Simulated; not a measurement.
# Mg: response to strain, part 2 of 2

Mg is deformed so: zz strain of +2 %. What stress and forces result, by LAPW, PAW and all-electron datasets made for the crystal?

DFT PBEsol; a database cell (COD). «Crystal datasets» are all-electron PAW datasets made for this crystal.

### 4 PAW with frozen cores

input.yaml reads:

```yaml
crystal:
  lattice:
    - [3.2092715325, 0.0, 0.0]
    - [-1.6046357662, 2.7793106748, 0.0]
    - [0.0, 0.0, 5.3145366]
  atoms:
    - { symbol: Mg, position: [0.3333333333, 0.6666666667, 0.25] }
    - { symbol: Mg, position: [0.6666666667, 0.3333333333, 0.75] }
kpoints:
  mp_grid: { grid: [12, 12, 7] }
scf:
  occupations: { method: fermi_dirac, width: 0.08 }
hamiltonian:
  xc: pbesol
  pseudopotentials: { kind: paw }
output:
  forces: true
  stress: true
  eigenvalues: true
  efg: { contact_densities: true }
  write_density: true
  write_potential: true
  elf: true
  volumetric_format: npy
```

Command:

```bash
$ dft run input.yaml --threads 1 --pin off --max-ram 3072MiB --backend cpu --events-out ev --progress --plain --runs-dir out
```

Standard output:

```text
Engine: dft
Pseudopotentials: kind: paw
Pseudopotential: Mg, paw, valence charge 10, recommended cutoff 420 eV (normal)
Functional definition: PBEsol
  exchange = pbesol_x
  correlation = pbesol_c
Crystal: 2 atoms, lattice volume = 47.403 Å³
Basis set: ecut = 420 eV, 953 PW (Γ), exchange–correlation on 48×48×72 points (8 copies of the dense FFT grid, shifted against one another)
Bands: 14, of which v1, the nominal top of the filled ones, is band 10 counted from 1 (9 counted from 0)
Symmetry: 24 space group operations
Space group: P63/mmc (ITA 194), of the structure as read, at distance tolerance 3.6e-5 Å
k-points: 76 of 1008
Non-local potential: Mg, projectors of the file, l = 0: 3, l = 1: 2, l = 2: 1
PAW form: soft (Blöchl's): semilocal exchange-correlation on the pseudo side does not see the compensation charge
PAW frozen core: Mg, regenerated for the run's functional, and the local potential with it (the file was generated under x = pbe(κ = 0.804, μ = 0.2195149727645171), c = pbe(β = 0.06672455060314922))
PAW one-centre angular grid: Mg, 110 points (default); XC on 64 Gauss nodes
Initial density: superposition of atomic densities (neutral atoms: chi_scale 0, normalization atom), corrected by the library's trained network
Initial wavefunctions: pseudopotential atomic-orbital guess
Functional: x = pbesol(κ = 0.804, μ = 0.12345679012345678), c = pbesol(β = 0.046)
SCF iter   1: F=—  HF=-3824.093702 eV  |F-HF|=—  |Δ(HF+E_count)|=         —  Δρ=1.81e-3  dr2=7.28e-4  ethr=1.77e-3  ⟨swp⟩=5.1  Hψ=5419  notcnv=0
preconditioner: auto → none  [metal: Δε(μ)=0.008 eV  Ē_g=6.785 eV  σ=0.080 eV  W_gap=0.03  n_scr=8 (ndim 8)  ℏωp=10.8 eV  f_vac=0.000  D(μ)=0.98/eV (n_scr^D=2)  sad-step TF]
SCF iter   2: F=—  HF=-3824.092487 eV  |F-HF|=—  |Δ(HF+E_count)|=   1.22e-3  Δρ=8.46e-4  dr2=1.99e-4  ethr=3.64e-6  ⟨swp⟩=2.2  Hψ=2400  notcnv=0
SCF iter   3: F=—  HF=-3824.092403 eV  |F-HF|=—  |Δ(HF+E_count)|=   8.34e-5  Δρ=1.39e-4  dr2=6.63e-6  ethr=9.95e-7  ⟨swp⟩=2.0  Hψ=1806  notcnv=0
SCF iter   4: F=—  HF=-3824.092433 eV  |F-HF|=—  |Δ(HF+E_count)|=   2.94e-5  Δρ=8.63e-5  dr2=1.26e-6  ethr=3.31e-8  ⟨swp⟩=2.0  Hψ=1826  notcnv=0
SCF iter   5: F=—  HF=-3824.092431 eV  |F-HF|=—  |Δ(HF+E_count)|=   1.41e-6  Δρ=3.25e-5  dr2=1.79e-7  ethr=6.32e-9  ⟨swp⟩=2.0  Hψ=1679  notcnv=0
SCF iter   6: F=-3824.092431 eV  HF=-3824.092431 eV  |F-HF|=7.05e-9  |Δ(HF+E_count)|=   2.22e-7  Δρ=4.49e-6  dr2=3.56e-9  ethr=5.00e-10  ⟨swp⟩=7.1  Hψ=5995  notcnv=0
SCF 1 converged in 6 iterations: F = -3824.092431 eV  dr2 = 3.56e-9
SCF converged after 6 iterations
Free energy (F): -3824.092431 eV
Harris-Foulkes:  -3824.092431 eV  (|F-HF|=7.05e-9)
Internal energy: -3824.072368 eV  (E = F + TS)
E sigma→0 (E₀):  -3824.082400 eV
Entropy (-TS):   -0.020063 eV (-10.031 meV/atom)
Fermi energy:    5.328190 eV
--- Per-component energies (eV) ---
  E_band       = -718.211449
  E_kinetic    = 149.274923
  E_local      = -3265.940576  (includes V_loc(G=0)·N_el)
  E_nonlocal   = 192.729590
  E_hartree    = 1166.242812
  E_xc         = -55.923820
  E_vxc        = -72.493292  (∫ρ·V_xc dr)
  E_paw        = -562.784266  (= ΣΔE_a)
  E_vpaw       = -54.271041  (= ΣTr[D̂ρ^β])
  E_aug_tail   = -0.000006  (compensation charges beyond the density's cutoff)
  E_ewald      = -1447.788751
  E_core_change = 0.117725  (= ΣΔE_core)
  E_smearing   = -0.020063  (= −TS)
  E_closure    = -0.000000  (closes the sum)
  Σ components = -3824.092431   (vs F -3824.092431, Δ=0.00e0)
--- Forces (eV/Å), atoms counted from 1 ---
  atom   1  Mg     0.00000000     0.00000000     0.00000000
  atom   2  Mg    -0.00000000    -0.00000000    -0.00000000
  max |Σ_I F_I| component: 4.63e-18 eV/Å
--- Stress (GPa, compression-positive) ---
       -1.121880       0.000000      -0.000000
        0.000000      -1.121880       0.000000
       -0.000000       0.000000      -2.900391
  P = ⅓ Tr σ = -1.7147 GPa (-17.147 kbar)
--- PAW observables at the nuclei: V_zz in 10²¹ V/m², potentials from the cell's mean, atoms counted from 1 ---
  atom   1  Mg V_zz =    +0.186396   η = 0.0000   by run symmetry: allowed
            electrostatic potential = -1098.009337 V   contact ρ = 7766.175369 e/Å³
  atom   2  Mg V_zz =    +0.186396   η = 0.0000   by run symmetry: allowed
            electrostatic potential = -1098.009337 V   contact ρ = 7766.175369 e/Å³
--- Band table (eV; the first three rows and the last of 76) ---
  k-point 0: bands = ["-70.3519", "-70.3496", "-37.3079", "-37.2811", "-37.2811", "-37.2806", "-37.2772", "-37.2772", "-1.4436", "3.6252", "3.9265", "16.3057", "16.3057", "16.4012"]
  k-point 1: bands = ["-70.3518", "-70.3497", "-37.3066", "-37.2820", "-37.2809", "-37.2809", "-37.2774", "-37.2774", "-1.3343", "2.4087", "5.3333", "15.4850", "16.3926", "16.3926"]
  k-point 2: bands = ["-70.3514", "-70.3500", "-37.3028", "-37.2858", "-37.2803", "-37.2803", "-37.2779", "-37.2779", "-1.0072", "1.2493", "7.0632", "13.2570", "16.6402", "16.6402"]
  k-point 75: bands = ["-70.3487", "-70.3487", "-37.3008", "-37.3008", "-37.2960", "-37.2943", "-37.2855", "-37.2855", "5.5376", "5.5376", "5.7269", "6.4316", "7.0053", "7.0053"]
```

Wall time 3.3 s (1 thread of Arm Neoverse V2, shared host); peak memory 0.32 GiB.

In short: pressure -1.71 GPa; no gap; Vzz Mg1 0.19 (η = 0.00) (10²¹ V/m²).

Density in a lattice plane of the grid's cell (edges 3.21 and 5.31 Å, at 0.333 of the third edge), which holds Mg.

Ten even steps from ' ' (0.08 e/Å³) to '@' (26.73 e/Å³):
```
                            
                            
                  ..        
                --**++::    
              ..++@@%%--    
                --**++::    
                  ....      
                            
                            
                            
                            
                            
                            
                            
                            
                            
                            
                            
                            
                            
```
Columns run along the first of these edges and rows up along the second, over one cell in 14 and 20 even steps from the bottom left corner. Atoms in the plane (fractional): Mg at (0.67, 0.75).

ELF in the same plane.

Values, 12 rows by 8 columns:
```
0.44 0.53 0.52 0.35 0.09 0.07 0.06 0.15
0.20 0.55 0.49 0.10 0.23 0.40 0.39 0.12
0.11 0.56 0.45 0.08 0.37 0.25 0.33 0.26
0.19 0.55 0.49 0.10 0.23 0.44 0.43 0.11
0.44 0.53 0.52 0.35 0.09 0.07 0.06 0.14
0.51 0.49 0.50 0.52 0.49 0.43 0.44 0.51
0.44 0.31 0.34 0.49 0.59 0.62 0.62 0.57
0.19 0.08 0.10 0.30 0.59 0.67 0.66 0.54
0.11 0.06 0.07 0.22 0.57 0.68 0.67 0.49
0.20 0.08 0.11 0.31 0.59 0.66 0.66 0.54
0.44 0.32 0.34 0.49 0.59 0.62 0.61 0.57
0.52 0.49 0.50 0.52 0.51 0.45 0.46 0.52
```
Columns run along the first of these edges and rows up along the second, over one cell in 8 and 12 even steps from the bottom left corner. Atoms in the plane (fractional): Mg at (0.67, 0.75).

Both are smooth fields of the valence electrons: close to the nuclei they are not physical.

The highest ELF values outside the cores: 0.69 between the atoms, 1.7 Å from Mg.

### 5 All-electron PAW on datasets made for the crystal

input.yaml, as its differences from that of step 4:

```diff
@@ -14,3 +14,3 @@
   xc: pbesol
-  pseudopotentials: { kind: paw }
+  pseudopotentials: { kind: all_electron, datasets: crystal }
 output:
@@ -20,5 +20 @@
   efg: { contact_densities: true }
-  write_density: true
-  write_potential: true
-  elf: true
-  volumetric_format: npy
```

Command:

```bash
$ dft run input.yaml --threads 1 --pin off --max-ram 3072MiB --backend cpu --events-out ev --progress --plain --runs-dir out
```

Standard output:

```text
hamiltonian.pseudopotentials.datasets: crystal makes datasets for this crystal and solves the spheres of its atoms anew in each pass: cutoff 100.0 eV, the density's 400.0 eV; for an error of 0.50 meV an atom under PBE, 1.0 meV for the cell; an energy difference from a run of another recipe may be off by several times the error for the cell, under r2SCAN by more, where some 0.1 meV an atom stays at smaller errors; Mg in spheres of 1.376 Å, 2 of its electrons in bands
band count auto-derived: 7 (N_el = 4.0; filled up to band 2; 6 by the electrons, moments and atoms)
Engine: dft
Pseudopotentials: kind: all_electron
Pseudopotential: Mg, paw, valence charge 2, recommended cutoff 100 eV (normal), Koelling and Harmon's equation, gaussian nucleus
Functional definition: PBEsol
  exchange = pbesol_x
  correlation = pbesol_c
Crystal: 2 atoms, lattice volume = 47.403 Å³
Basis set: ecut = 100 eV, 111 PW (Γ), exchange–correlation on 24×24×36 points (8 copies of the dense FFT grid, shifted against one another)
Bands: 7, of which v1, the nominal top of the filled ones, is band 2 counted from 1 (1 counted from 0)
Symmetry: 24 space group operations
Space group: P63/mmc (ITA 194), of the structure as read, at distance tolerance 3.6e-5 Å
k-points: 76 of 1008
Non-local potential: Mg, projectors of the file, l = 0: 1, l = 1: 1
PAW form: soft (Blöchl's): semilocal exchange-correlation on the pseudo side does not see the compensation charge
PAW one-centre angular grid: Mg, 110 points (default); XC on its mesh's 2015 points in the sphere
Initial density: superposition of atomic densities (neutral atoms: chi_scale 0, normalization atom)
Initial wavefunctions: pseudopotential atomic-orbital guess
Functional: x = pbesol(κ = 0.804, μ = 0.12345679012345678), c = pbesol(β = 0.046)
iter 1 solved again at ethr=2.81e-3 eV; its pass at ethr=1.00e-1 eV (dr2=1.12e-1 eV) is discarded
SCF iter   1: F=—  HF=-10879.304071 eV  |F-HF|=—  |Δ(HF+E_count)|=         —  Δρ=1.39e-2  dr2=1.15e-1  ethr=2.81e-3  ⟨swp⟩=3.5  Hψ=3543  notcnv=0
preconditioner: auto → LDOS  [metal: Δε(μ)=0.022 eV  Ē_g=7.522 eV  σ=0.080 eV  W_gap=0.07  n_scr=2 (ndim 8)  ℏωp=10.8 eV  f_vac=0.011  D(μ)=0.98/eV (n_scr^D=2)  β→1.0]
iter 2 solved again at ethr=1.48e-4 eV; its pass at ethr=2.81e-3 eV (dr2=5.92e-3 eV) is discarded
SCF iter   2: F=—  HF=-10879.283000 eV  |F-HF|=—  |Δ(HF+E_count)|=   2.11e-2  Δρ=3.51e-3  dr2=5.96e-3  ethr=1.48e-4  ⟨swp⟩=2.0  Hψ=1476  notcnv=0
SCF iter   3: F=—  HF=-10879.282600 eV  |F-HF|=—  |Δ(HF+E_count)|=   4.00e-4  Δρ=8.51e-4  dr2=3.27e-4  ethr=1.48e-4  ⟨swp⟩=2.0  Hψ=716  notcnv=0
SCF iter   4: F=—  HF=-10879.282574 eV  |F-HF|=—  |Δ(HF+E_count)|=   2.57e-5  Δρ=6.04e-5  dr2=1.50e-6  ethr=8.18e-6  ⟨swp⟩=2.1  Hψ=1438  notcnv=0  defer=3
SCF iter   5: F=-10879.282577 eV  HF=-10879.282577 eV  |F-HF|=1.21e-8  |Δ(HF+E_count)|=   2.81e-6  Δρ=8.10e-6  dr2=2.34e-8  ethr=3.76e-8  ⟨swp⟩=2.0  Hψ=721  notcnv=0
SCF 1 converged in 5 iterations: F = -10879.282578 eV  dr2 = 2.34e-8
  Residual-converged pass: ⟨swp⟩=3.1  Hψ=858  notcnv=0  max |occ|·‖R‖ = 5.2e-6 eV (tolerance 5.3e-6 eV)  dr2=2.30e-8  dr2_onsite=1.40e-9  max |Δocc| = 2.4e-9
SCF converged after 5 iterations
Free energy (F): -10879.282578 eV
Harris-Foulkes:  -10879.282578 eV  (|F-HF|=1.21e-8)
Internal energy: -10879.262532 eV  (E = F + TS)
E sigma→0 (E₀):  -10879.272555 eV
Entropy (-TS):   -0.020046 eV (-10.023 meV/atom)
Past the cutoff: the bands carry plane waves up to 1.75 times it, of which those up to 1.5 times it add -0.000134 eV an atom, each by itself; the spheres take 0.000106 eV an atom off the energy for waves past 1.75 times it
By the cutoff:   a pressure is off by up to 0.005 GPa (1.2 times the spheres' own share and the shells' term, over an atom's volume, and 0.004 GPa: a bound that held against runs at twice the plane waves)
Past the cutoffs: a stress includes 0.0004 GPa for waves and charges beyond them, in addition to the slope of what the spheres take
In the spheres:  the bands' charges fall short by 3.4e-7 e at most (sound up to 1e-3)
Fermi energy:    5.079966 eV
--- Per-component energies (eV) ---
  The terms above E_closure are by the made datasets' own strengths, without shells solved beside the bands.
--- Forces (eV/Å), atoms counted from 1 ---
  atom   1  Mg     0.00000000     0.00000000     0.00000000
  atom   2  Mg     0.00000000    -0.00000000    -0.00000000
  max |Σ_I F_I| component: 6.94e-18 eV/Å
--- Stress (GPa, compression-positive) ---
       -1.144520       0.000000      -0.000000
        0.000000      -1.144520       0.000000
       -0.000000       0.000000      -2.922989
  P = ⅓ Tr σ = -1.7373 GPa (-17.373 kbar)
--- PAW observables at the nuclei: V_zz in 10²¹ V/m², potentials from the cell's mean, atoms counted from 1 ---
  atom   1  Mg V_zz =    +0.196523   η = 0.0000   by run symmetry: allowed
            electrostatic potential = -1096.996572 V   contact ρ = 7770.490583 e/Å³
  atom   2  Mg V_zz =    +0.196523   η = 0.0000   by run symmetry: allowed
            electrostatic potential = -1096.996572 V   contact ρ = 7770.490583 e/Å³
--- Band table (eV; the first three rows and the last of 76) ---
  k-point 0: bands = ["-1.6912", "3.3770", "3.6788", "16.0465", "16.0465"]
  k-point 1: bands = ["-1.5819", "2.1607", "5.0853", "15.2289", "16.1330"]
  k-point 2: bands = ["-1.2550", "1.0013", "6.8148", "13.0044", "16.3797"]
  k-point 75: bands = ["5.2888", "5.2888", "5.4779", "6.1823", "6.7595"]
```

Wall time 1.6 s (1 thread of Arm Neoverse V2, shared host); peak memory 0.25 GiB.

This run gives: pressure -1.74 GPa; no gap; Vzz Mg1 0.20 (η = 0.00) (10²¹ V/m²).

### 6 Stress and forces compared

Stress (GPa, compression positive):

| method | xx | yy | zz | yz | xz | xy |
| --- | --- | --- | --- | --- | --- | --- |
| LAPW | -1.14 | -1.14 | -2.92 | 0.00 | 0.00 | 0.00 |
| PAW | -1.12 | -1.12 | -2.90 | 0.00 | 0.00 | 0.00 |
| crystal datasets | -1.14 | -1.14 | -2.92 | 0.00 | 0.00 | 0.00 |

| method | pressure (GPa) | Vzz Mg1 (10²¹ V/m²) | SCF cycles, all passes |
| --- | --- | --- | --- |
| LAPW | -1.74 | – | 6 |
| PAW | -1.71 | 0.19 | 6 |
| crystal datasets | -1.74 | 0.20 | 5 |

### 7 Results

What follows sums up all 2 parts.

| quantity | value |
| --- | --- |
| pressure | LAPW -1.74, PAW -1.71, crystal datasets -1.74 GPa |
| largest shear or deviatoric stress (LAPW) | 1.19 GPa |

The largest part of the stress beyond the pressure is 1.19 GPa in size, in the zz component; the atoms are carried along and not relaxed. No run of the undeformed cell stands beside it, so the pressure holds what the given cell had before the change. PAW: stress within 0.02 GPa of LAPW. Crystal datasets: stress within 0.01 GPa of LAPW.
